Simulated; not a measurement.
**HfO2: response to strain**

HfO2 is deformed so: zz strain of +1 %. What stress and forces result, by LAPW, PAW and all-electron datasets made for the crystal?

Method: DFT LDA, scalar-relativistic.

## (1) The system as given

The structure is cubic, space group Fm-3m (No. 225). Conventional cell: a = 5.115 Å, b = 5.115 Å, c = 5.115 Å, α = 90.00°, β = 90.00°, γ = 90.00°. Hf (site symmetry m-3m) is surrounded by 8 O at 2.21 Å. O (site symmetry -43m) is surrounded by 4 Hf at 2.21 Å.

As a file:

```xyz
3
Lattice="0.0000 2.5575 2.5575 2.5575 0.0000 2.5575 2.5575 2.5575 0.0000" Properties=species:S:1:pos:R:3 pbc="T T T"
Hf    0.0000    0.0000    0.0000
O     1.2788    1.2788    1.2788
O     3.8363    3.8363    3.8363
```

Atoms are numbered in the order of the input: Hf1, O2, O3.

## (2) After the deformation

Space group Fm-3m before, I4/mmm after.

## (3) Full-potential LAPW

Input file input.yaml:

```yaml
crystal:
  lattice:
    - [0.0, 2.5575, 2.583075]
    - [2.5575, 0.0, 2.583075]
    - [2.5575, 2.5575, 0.0]
  atoms:
    - { symbol: Hf, position: [0.0, 0.0, 0.0] }
    - { symbol: O, position: [0.25, 0.25, 0.25] }
    - { symbol: O, position: [0.75, 0.75, 0.75] }
kpoints:
  mp_grid: { grid: [9, 9, 9] }
  band_path:
    path:
      - [0.0, 0.0, 0.0]
      - [0.0, 0.5, 0.5]
      - [0.25, 0.75, 0.5]
      - [0.0, 0.5, 0.0]
      - [0.0, 0.0, 0.0]
      - [0.5, 0.5, 0.0]
      - [0.3725370062, 0.6274629938, 0.0]
      - [-0.3725370062, 0.3725370062, 0.0]
      - [0.0, 0.0, 0.0]
    npoints: 5
scf:
  occupations: { method: fermi_dirac, width: 0.01 }
hamiltonian:
  xc: lda
  pseudopotentials: { kind: all_electron, lapw: { basis_error: 0.001 } }
output:
  forces: true
  stress: true
  eigenvalues: true
```

Started as:

```
$ dft run input.yaml --threads 1 --pin off --max-ram 6144MiB --backend cpu --events-out ev --progress --plain --runs-dir out
```

Output (excerpt; [...] marks lines left out):

```text
LAPW: plane waves up to 9.830 Å⁻¹, error target 1.0e-3 eV per atom; small_component_spin mean_spin; O in spheres of 0.955 Å, 8 of its electrons in bands, Dirac shells []; Hf in spheres of 1.267 Å, 42 of its electrons in bands, Dirac shells []
[...]
Pseudopotentials: kind: all_electron
Pseudopotential: Hf, LAPW, valence charge 42, Koelling and Harmon's equation, gaussian nucleus
Pseudopotential: O, LAPW, valence charge 8, Koelling and Harmon's equation, gaussian nucleus
Functional definition: SPW92
[...]
Crystal: 3 atoms, lattice volume = 33.791 Å³
Basis set: ecut = 368.1649572237984 eV, 537 PW (Γ), exchange–correlation at level 2
Bands: 35, of which v1, the nominal top of the filled ones, is band 29 counted from 1 (28 counted from 0)
Symmetry: 16 space group operations
Space group: I4/mmm (ITA 139), of the structure as read, at distance tolerance 3.2e-5 Å
k-points: 75 of 729
[...]
SCF iter   1: F=—  HF=-414088.045475 eV  |F-HF|=—  |Δ(HF+E_count)|=         —  Δρ=1.37e-1  dr2=7.43e0  ethr=1.28e-2  ⟨swp⟩=2.0  Hψ=16304  notcnv=0
[...]
the basis was enlarged: its passes take 241.5 KiB over the memory plan, 1 of 1 planned eigensolver slots
[...]
SCF iter   9: F=-414083.876778 eV  HF=-414083.876778 eV  |F-HF|=7.25e-8  |Δ(HF+E_count)|=   4.19e-7  Δρ=1.12e-5  dr2=5.69e-8  ethr=2.08e-9  ⟨swp⟩=2.0  Hψ=7875  notcnv=0
[...]
NSCF: frozen V_eff on 41 k-points
SCF converged after 9 iterations
Free energy (F): -414083.876778 eV
[...]
E sigma→0 (E₀):  -414083.876778 eV
Fermi energy:    16.931699 eV
[...]
--- Forces (eV/Å), atoms counted from 1 ---
  atom   1  Hf    -0.00000000     0.00000000     0.00000000
  atom   2  O      0.00000000     0.00000000     0.00000000
  atom   3  O     -0.00000000    -0.00000000     0.00000000
[...]
--- Stress (GPa, compression-positive) ---
      -17.051187       0.000000       0.000000
        0.000000     -17.051187       0.000000
        0.000000       0.000000     -21.445331
  P = ⅓ Tr σ = -18.5159 GPa (-185.159 kbar)
--- Band table (eV; the first three rows and the last of 75) ---
[...]
```

Run time: 33 s. Hardware: 1 thread of Arm Neoverse V2, shared host; peak memory 0.5 GiB.

Read from it: pressure -18.52 GPa; gap 3.44 eV, direct at X.

## (4) Frozen-core PAW

Input file input.yaml:

```yaml
crystal:
  lattice:
    - [0.0, 2.5575, 2.583075]
    - [2.5575, 0.0, 2.583075]
    - [2.5575, 2.5575, 0.0]
  atoms:
    - { symbol: Hf, position: [0.0, 0.0, 0.0] }
    - { symbol: O, position: [0.25, 0.25, 0.25] }
    - { symbol: O, position: [0.75, 0.75, 0.75] }
kpoints:
  mp_grid: { grid: [9, 9, 9] }
scf:
  occupations: { method: fermi_dirac, width: 0.01 }
hamiltonian:
  xc: lda
  pseudopotentials: { kind: paw }
output:
  forces: true
  stress: true
  eigenvalues: true
  efg: { contact_densities: true }
```

Started as:

```
$ dft run input.yaml --threads 1 --pin off --max-ram 6144MiB --backend cpu --events-out ev --progress --plain --runs-dir out
```

Output (excerpt; [...] marks lines left out):

```text
Hf: output.efg is read without spin–orbit coupling, which moves field gradients at and beside such atoms by some per cent and up to a factor of two; PAW files take it under magnetization.noncollinear and magnetization.spin_orbit
[...]
Pseudopotentials: kind: paw
Pseudopotential: Hf, paw, valence charge 26, recommended cutoff 420 eV (normal)
Pseudopotential: O, paw, valence charge 6, recommended cutoff 420 eV (normal)
Functional definition: SPW92
[...]
Crystal: 3 atoms, lattice volume = 33.791 Å³
Basis set: ecut = 420 eV, 645 PW (Γ)
Bands: 23, of which v1, the nominal top of the filled ones, is band 19 counted from 1 (18 counted from 0)
Symmetry: 16 space group operations
Space group: I4/mmm (ITA 139), of the structure as read, at distance tolerance 3.2e-5 Å
k-points: 75 of 729
[...]
  atom   2  O      0.00000000     0.00000000     0.00000000
  atom   3  O     -0.00000000     0.00000000     0.00000000
[...]
--- Stress (GPa, compression-positive) ---
      -17.118468       0.000000       0.000000
        0.000000     -17.118468       0.000000
        0.000000       0.000000     -21.508914
  P = ⅓ Tr σ = -18.5819 GPa (-185.819 kbar)
--- PAW observables at the nuclei: V_zz in 10²¹ V/m², potentials from the cell's mean, atoms counted from 1 ---
  atom   1  Hf V_zz =    -1.173231   η = 0.0000   by run symmetry: allowed
            electrostatic potential = -14179.882989 V   contact ρ = 7500153.290494 e/Å³
  atom   2  O  V_zz =    +0.343353   η = 0.0000   by run symmetry: allowed
            electrostatic potential = -630.542327 V   contact ρ = 2124.262776 e/Å³
  atom   3  O  V_zz =    +0.343353   η = 0.0000   by run symmetry: allowed
            electrostatic potential = -630.542327 V   contact ρ = 2124.262776 e/Å³
--- Band table (eV; the first three rows and the last of 75) ---
[... band rows left out ...]
[...]
```

It took 3.9 s on 1 thread of Arm Neoverse V2, shared host; peak memory 0.39 GiB.

Read from it: pressure -18.58 GPa; gap on the k mesh 3.55 eV (an odd mesh misses the zone boundary); Vzz Hf1 -1.17 (η = 0.00), O2 0.34 (η = 0.00) (10²¹ V/m²).

## (5) Datasets made for this crystal

input.yaml: that of step 4 with these lines changed.

```diff
@@ -15,3 +15,3 @@
   xc: lda
-  pseudopotentials: { kind: paw }
+  pseudopotentials: { kind: all_electron, datasets: crystal }
 output:
```

Started as:

```
$ dft run input.yaml --threads 1 --pin off --max-ram 6144MiB --backend cpu --events-out ev --progress --plain --runs-dir out
```

Output (excerpt; [...] marks lines left out):

```text
[...]
Hf: output.efg is read without spin–orbit coupling, which moves field gradients at and beside such atoms by some per cent and up to a factor of two; PAW files take it under magnetization.noncollinear and magnetization.spin_orbit
[...]
Pseudopotentials: kind: all_electron
Pseudopotential: Hf, paw, valence charge 26, recommended cutoff 440 eV (normal), Koelling and Harmon's equation, gaussian nucleus
Pseudopotential: O, paw, valence charge 6, recommended cutoff 440 eV (normal), Koelling and Harmon's equation, gaussian nucleus
Functional definition: SPW92
[...]
Crystal: 3 atoms, lattice volume = 33.791 Å³
Basis set: ecut = 440 eV, 725 PW (Γ)
Bands: 23, of which v1, the nominal top of the filled ones, is band 19 counted from 1 (18 counted from 0)
Symmetry: 16 space group operations
Space group: I4/mmm (ITA 139), of the structure as read, at distance tolerance 3.2e-5 Å
[...]
      -17.050447       0.000000       0.000000
        0.000000     -17.050447      -0.000000
        0.000000       0.000000     -21.444538
  P = ⅓ Tr σ = -18.5151 GPa (-185.151 kbar)
--- PAW observables at the nuclei: V_zz in 10²¹ V/m², potentials from the cell's mean, atoms counted from 1 ---
  atom   1  Hf V_zz =    -1.159803   η = 0.0000   by run symmetry: allowed
            electrostatic potential = -14173.880561 V   contact ρ = 7496500.442426 e/Å³
  atom   2  O  V_zz =    +0.342089   η = 0.0000   by run symmetry: allowed
            electrostatic potential = -628.511159 V   contact ρ = 2124.783039 e/Å³
  atom   3  O  V_zz =    +0.342089   η = 0.0000   by run symmetry: allowed
            electrostatic potential = -628.511159 V   contact ρ = 2124.783039 e/Å³
--- Band table (eV; the first three rows and the last of 75) ---
  k-point 0: bands = ["-45.9572", "-14.4951", "-14.4951", "-14.4886", "-3.1315", "-0.3268", "4.0524", "4.0524", "4.0534", "4.1120", "4.1122", "4.1122", "4.3194", "9.9415", "9.9415", "9.9521", "14.4821", "14.6097", "14.6097", "18.7188"]
[...]
```

Wall time 15 s (1 thread of Arm Neoverse V2, shared host); peak memory 0.64 GiB.

In short: pressure -18.52 GPa; gap on the k mesh 3.55 eV (an odd mesh misses the zone boundary); Vzz Hf1 -1.16 (η = 0.00), O2 0.34 (η = 0.00) (10²¹ V/m²).

## (6) Stress and forces compared

Stress (GPa, compression positive):

```
          method      xx      yy      zz    yz    xz    xy
            LAPW  -17.05  -17.05  -21.45  0.00  0.00  0.00
             PAW  -17.12  -17.12  -21.51  0.00  0.00  0.00
crystal datasets  -17.05  -17.05  -21.44  0.00  0.00  0.00
```

| method | pressure (GPa) | gap on the k mesh (eV) | Vzz Hf1 (10²¹ V/m²) | Vzz O2 (10²¹ V/m²) | SCF cycles, all passes |
| --- | --- | --- | --- | --- | --- |
| LAPW | -18.52 | 3.55 | – | – | 9 |
| PAW | -18.58 | 3.55 | -1.17 | 0.34 | 7 |
| crystal datasets | -18.52 | 3.55 | -1.16 | 0.34 | 10 |

## (7) Summary of results

```
                                 quantity                                                 value
                                 pressure  LAPW -18.52, PAW -18.58, crystal datasets -18.52 GPa
largest shear or deviatoric stress (LAPW)                                              2.93 GPa
```

In words: The largest part of the stress beyond the pressure is 2.93 GPa in size, in the zz component; the atoms are carried along and not relaxed. No run of the undeformed cell stands beside it, so the pressure holds what the given cell had before the change. PAW: stress within 0.07 GPa of LAPW. Crystal datasets: stress within 0.01 GPa of LAPW. Spin-orbit coupling is left out, though the cell holds Hf; in elements this heavy it can shift bands and gaps by tenths of an eV.

The gaps are Kohn-Sham values of a semilocal functional, not quasiparticle or optical gaps. Such gaps usually fall short of the measured ones.
